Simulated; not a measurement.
# Bi: what changed settings do

The task: vary one input for Bi at random, run each variation, and where one fails, undo its changes one group at a time.

Program: an electronic-structure code. Level of theory: DFT PBE, scalar-relativistic, plane waves, PAW for the reference; the trials change it, as their inputs show. These are calculated values, not measurements.

4 further runs of the same task are left out: 1 for a known fault of the program, 2 that didn't finish, 1 set aside as unsound or not needed.

### 1 The starting structure

The structure is monoclinic, space group P2_1/m (No. 11). Conventional cell: a = 4.658 Å, b = 4.526 Å, c = 6.521 Å, α = 90.00°, β = 93.04°, γ = 90.00°. Bi (site symmetry m) has 6 Bi at 3.24 to 3.26 Å as nearest neighbours.

Cell or atoms stand a little off a more symmetric structure (Pm-3m at a tolerance of 0.3 Å), so results at this geometry aren't those of that ideal crystal.

Structure file:

```
Bi
1.0
     4.65841    0.00000    0.00000
     0.00000    4.52639    0.00000
    -0.34597    0.00000    6.51195
Bi
4
Cartesian
  3.2345 3.3948 4.8913
  1.0780 1.1316 1.6207
  3.4005 3.3948 1.6362
  0.9120 1.1316 4.8757
```

The structure comes from the Materials Project (structure only); it is used as listed.

### 2 The reference input

Input file input.yaml:

```yaml
crystal:
  lattice:
    - [4.6584121839, 0.0, 0.0]
    - [0.0, 4.52638858, 0.0]
    - [-0.3459734563, 0.0, 6.5119480672]
  atoms:
    - { symbol: Bi, position: [0.75011231, 0.75, 0.75111967] }
    - { symbol: Bi, position: [0.24988769, 0.25, 0.24888033] }
    - { symbol: Bi, position: [0.74862508, 0.75, 0.25126662] }
    - { symbol: Bi, position: [0.25137492, 0.25, 0.74873338] }
basis:
  ecutwfc: 420
kpoints:
  mp_grid: { grid: [4, 4, 2] }
hamiltonian:
  xc: pbe
scf:
  occupations: { method: gaussian, width: 0.1 }
output:
  forces: true
  stress: true
  eigenvalues: true
```

It was run beforehand and gave: -12396.3386 eV/atom at zero smearing, pressure 1.47 GPa, largest force 0.048 eV/Å, no gap on the mesh, in 6 SCF cycles and 11 s.

The inputs are trials, many of them unsound on purpose. Their numbers show the effect of the settings and aren't properties of the material. Energies are extrapolated to zero smearing. Many trials also carry a cap on SCF cycles, which stays when other changes are undone.

### 3 Trial 1

input.yaml, as its differences from that of step 2:

```diff
@@ -18,2 +18,3 @@
   occupations: { method: gaussian, width: 0.1 }
+  lower_state_search: "off"
 output:
```

Started as:

```sh
$ dft run input.yaml --threads 1 --pin off --max-ram 1331MiB --backend cpu --events-out ev --progress --plain --runs-dir out
```

The log of the run, cut to the lines that bear on the results:

```text
Warning: RAYON_NUM_THREADS=1 ignored (pool sized by the plan → 1); use --threads N
[...]
Pseudopotentials: kind: paw
Pseudopotential: Bi, paw, valence charge 15, recommended cutoff 420 eV (normal), Bi.paw
Functional definition: PBE
[...]
Crystal: 4 atoms, lattice volume = 137.310 Å³
Basis set: ecut = 420 eV, 2669 PW (Γ), exchange–correlation on 64×64×90 points (8 copies of the dense FFT grid, shifted against one another)
Bands: 36, of which v1, the nominal top of the filled ones, is band 30 counted from 1 (29 counted from 0)
Symmetry: 4 space group operations
Space group: P21/m (ITA 11), of the structure as read, at distance tolerance 5.2e-5 Å
k-points: 18 of 32
[...]
SCF iter   1: F=—  HF=-49585.369205 eV  |F-HF|=—  |Δ(HF+E_count)|=         —  Δρ=2.44e-3  dr2=1.31e-2  ethr=1.77e-3  ⟨swp⟩=8.4  Hψ=6669  notcnv=0  defer=21
[...]
SCF iter   6: F=-49585.366828 eV  HF=-49585.366828 eV  |F-HF|=1.51e-7  |Δ(HF+E_count)|=   1.84e-6  Δρ=9.17e-6  dr2=8.91e-8  ethr=1.67e-10  ⟨swp⟩=10.5  Hψ=4619  notcnv=0
[...]
SCF converged after 6 iterations
Free energy (F): -49585.366828 eV
[...]
E sigma→0 (E₀):  -49585.354245 eV
Entropy (-TS):   -0.025166 eV (-6.292 meV/atom)
Fermi energy:    9.980023 eV
[...]
--- Forces (eV/Å), atoms counted from 1 ---
  atom   1  Bi    -0.02078763     0.00000000    -0.00008693
  atom   2  Bi     0.02078763    -0.00000000     0.00008693
  atom   3  Bi    -0.03878751     0.00000000     0.02882877
  atom   4  Bi     0.03878751    -0.00000000    -0.02882877
[...]
--- Stress (GPa, compression-positive) ---
       -1.087042      -0.000000      -1.337533
       -0.000000      -0.567063       0.000000
       -1.337533       0.000000       6.076553
  P = ⅓ Tr σ = 1.4741 GPa (14.741 kbar)
--- Band table (eV; the first three rows and the last of 18) ---
[...]
```

Run time: 9.4 s. Hardware: 1 thread of an x86-64 CPU, shared host; peak memory 0.4 GiB.

The run converges in 6 SCF iterations on 18 irreducible k-points: the reference's energy to 0.01 meV per atom, pressure 1.47 GPa, largest force 0.048 eV/Å, no gap on the mesh.

### 4 Trial 2

input.yaml, as its differences from that of step 2:

```diff
@@ -10,8 +10,10 @@
     - { symbol: Bi, position: [0.25137492, 0.25, 0.74873338] }
-basis:
-  ecutwfc: 420
+  symmetry: { tolerance: 0.01 }
+basis: {}
 kpoints:
-  mp_grid: { grid: [4, 4, 2] }
+  mp_grid: { grid: [1, 1, 1] }
+  band_path: { path: [[0, 0, 0], [0.5, 0, 0], [0.5, 0.5, 0.5]], npoints: 4 }
 hamiltonian:
   xc: pbe
+  pseudopotentials: { kind: nc }
 scf:
```

Started as:

```sh
$ dft run input.yaml --threads 1 --pin off --max-ram 1331MiB --backend cpu --events-out ev --progress --plain --runs-dir out
```

The log of the run, cut to the lines that bear on the results:

```text
Warning: the atoms were moved onto the symmetric positions of the space group found under crystal.symmetry.tolerance 1.0e-2 (fractional; no operation is sought that the atoms, as they stand in a round, miss by more than twice it, and no atom is moved by as much as it), and the run uses [...]
Warning: RAYON_NUM_THREADS=1 ignored (pool sized by the plan → 1); use --threads N
[...]
Pseudopotentials: kind: nc
Pseudopotential: Bi, nc, valence charge 15, recommended cutoff 897.975746 eV (normal), Bi.nc.paw
Functional definition: PBE
[...]
Crystal: 4 atoms, lattice volume = 137.310 Å³
Basis set: ecut = 897.975746 eV, 8347 PW (Γ), exchange–correlation on 96×90×128 points (8 copies of the dense FFT grid, shifted against one another)
Bands: 36, of which v1, the nominal top of the filled ones, is band 30 counted from 1 (29 counted from 0)
Symmetry: 16 space group operations
k-points: 1
[...]
SCF iter   1: F=—  HF=-10239.952661 eV  |F-HF|=—  |Δ(HF+E_count)|=         —  Δρ=2.19e-2  dr2=8.12e-1  ethr=3.10e-3  ⟨swp⟩=27.0  Hψ=363  notcnv=0
[...]
SCF iter   7: F=-10240.093979 eV  HF=-10240.093979 eV  |F-HF|=6.44e-8  |Δ(HF+E_count)|=   8.85e-7  Δρ=3.05e-6  dr2=1.38e-8  ethr=1.67e-10  ⟨swp⟩=27.0  Hψ=362  notcnv=0
[...]
NSCF: frozen V_eff on 9 k-points
SCF converged after 7 iterations
Free energy (F): -10240.093979 eV
[...]
E sigma→0 (E₀):  -10240.093979 eV
Fermi energy:    11.378941 eV
[...]
--- Forces (eV/Å), atoms counted from 1 ---
  atom   1  Bi     0.00000000     0.00000000     0.00000000
  atom   2  Bi     0.00000000    -0.00000000     0.00000000
  atom   3  Bi     0.00000000     0.00000000    -0.00000000
  atom   4  Bi     0.00000000    -0.00000000     0.00000000
[...]
--- Stress (GPa, compression-positive) ---
       10.545677       0.000000       1.908822
        0.000000      11.626770      -0.000000
        1.908822      -0.000000      -7.406245
  P = ⅓ Tr σ = 4.9221 GPa (49.221 kbar)
--- Band table (eV) ---
[...]
```

It took 7.6 s on 1 thread of an x86-64 CPU, shared host; peak memory 0.39 GiB.


### 5 Trial 3

Input file input.yaml:

```yaml
crystal:
  lattice:
    - [4.6584121839, 0.0, 0.0]
    - [0.0, 4.52638858, 0.0]
    - [-0.3459734563, 0.0, 6.5119480672]
  atoms:
    - { symbol: Bi, position: [0.75011231, 0.75, 0.75111967] }
    - { symbol: Bi, position: [0.24988769, 0.25, 0.24888033] }
    - { symbol: Bi, position: [0.25137492, 0.25, 0.74873338] }
basis:
  ecutwfc: 0
kpoints:
  mp_grid: { grid: [2, 4, 2] }
hamiltonian:
  xc: pbe
  dispersion: d3bj
scf:
  occupations: { method: methfessel_paxton, width: 0.28 }
  convergence: { dr2_threshold: "1e-10 eV" }
  max_iter: 98
output:
  forces: true
  stress: true
  eigenvalues: true
```

Started as:

```sh
$ dft run input.yaml --threads 1 --pin off --max-ram 1331MiB --backend cpu --events-out ev --progress --plain --runs-dir out
```

The log of the run:

```text
Error: invalid value for `basis.ecutwfc`: must be finite and > 0; got 0 eV
```

Run time: 0.13 s. Hardware: 1 thread, shared host; peak memory 0.08 GiB.

The program refuses the input.

The trial was not followed further.

### 6 Trial 4

input.yaml, as its differences from that of step 2:

```diff
@@ -13,3 +13,3 @@
 kpoints:
-  mp_grid: { grid: [4, 4, 2] }
+  mp_grid: { kspacing: 1.3 }
 hamiltonian:
@@ -18,2 +18,5 @@
   occupations: { method: gaussian, width: 0.1 }
+  mixing: { ndim: 20 }
+  initial_density: { chi_scale: 0, normalization: atom }
+  max_iter: 51
 output:
```

Started as:

```sh
$ dft run input.yaml --threads 1 --pin off --max-ram 1331MiB --backend cpu --events-out ev --progress --plain --runs-dir out
```

The log of the run, cut to the lines that bear on the results:

```text
Warning: RAYON_NUM_THREADS=1 ignored (pool sized by the plan → 1); use --threads N
[...]
Pseudopotentials: kind: paw
Pseudopotential: Bi, paw, valence charge 15, recommended cutoff 420 eV (normal), Bi.paw
Functional definition: PBE
[...]
Crystal: 4 atoms, lattice volume = 137.310 Å³
Basis set: ecut = 420 eV, 2669 PW (Γ), exchange–correlation on 64×64×90 points (8 copies of the dense FFT grid, shifted against one another)
Bands: 36, of which v1, the nominal top of the filled ones, is band 30 counted from 1 (29 counted from 0)
Symmetry: 4 space group operations
Space group: P21/m (ITA 11), of the structure as read, at distance tolerance 5.2e-5 Å
k-points: 4
[...]
SCF iter   1: F=—  HF=-49588.241632 eV  |F-HF|=—  |Δ(HF+E_count)|=         —  Δρ=1.05e-2  dr2=1.86e-1  ethr=3.10e-3  ⟨swp⟩=6.0  Hψ=560  notcnv=0
[...]
SCF iter   7: F=-49588.215407 eV  HF=-49588.215407 eV  |F-HF|=4.73e-8  |Δ(HF+E_count)|=   1.40e-7  Δρ=7.23e-6  dr2=8.65e-8  ethr=1.67e-10  ⟨swp⟩=11.5  Hψ=700  notcnv=0
[...]
SCF converged after 7 iterations
Free energy (F): -49588.215407 eV
[...]
E sigma→0 (E₀):  -49588.215407 eV
Fermi energy:    9.998336 eV
[...]
--- Forces (eV/Å), atoms counted from 1 ---
  atom   1  Bi     0.04026509     0.00000000     0.01230034
  atom   2  Bi    -0.04026509    -0.00000000    -0.01230034
  atom   3  Bi     0.06265804     0.00000000     0.00971307
  atom   4  Bi    -0.06265804    -0.00000000    -0.00971307
[...]
--- Stress (GPa, compression-positive) ---
        9.280352       0.000000       3.090329
        0.000000      11.144185      -0.000000
        3.090329      -0.000000     -25.693705
  P = ⅓ Tr σ = -1.7564 GPa (-17.564 kbar)
--- Band table (eV) ---
[...]
```

Wall time 2 s (1 thread of an x86-64 CPU, shared host); peak memory 0.33 GiB.

The run converges in 7 SCF iterations on 4 irreducible k-points: energy 715 meV per atom below the reference, pressure -1.76 GPa, largest force 0.063 eV/Å, gap between the k-points 1.55 eV.

### 7 Results

```
trial                                                                                                        keys drawn  first outcome  set back  last run, energy against the reference (per atom)  its CPU time
    1                                                                                       the search for lower states      converged      none                                           0.00 meV         9.5 s
    2                                the wavefunction cutoff, the k-points, the potentials, the symmetry keys, the task      converged      none                                                n/a         7.5 s
    3  the structure, the dispersion correction, the wavefunction cutoff, the SCF limits, the k-points, the occupations        refused      none                                                n/a        0.13 s
    4                                                                                          the k-points, the mixing      converged      none                                           -715 meV           2 s
```

Of the 4 drawn inputs in this table 3 converged at once. Energies (at zero smearing) are compared only where functional, U, dispersion, potentials, charge, fields and number of atoms are the reference's. Settings here are deliberately varied, not converged.
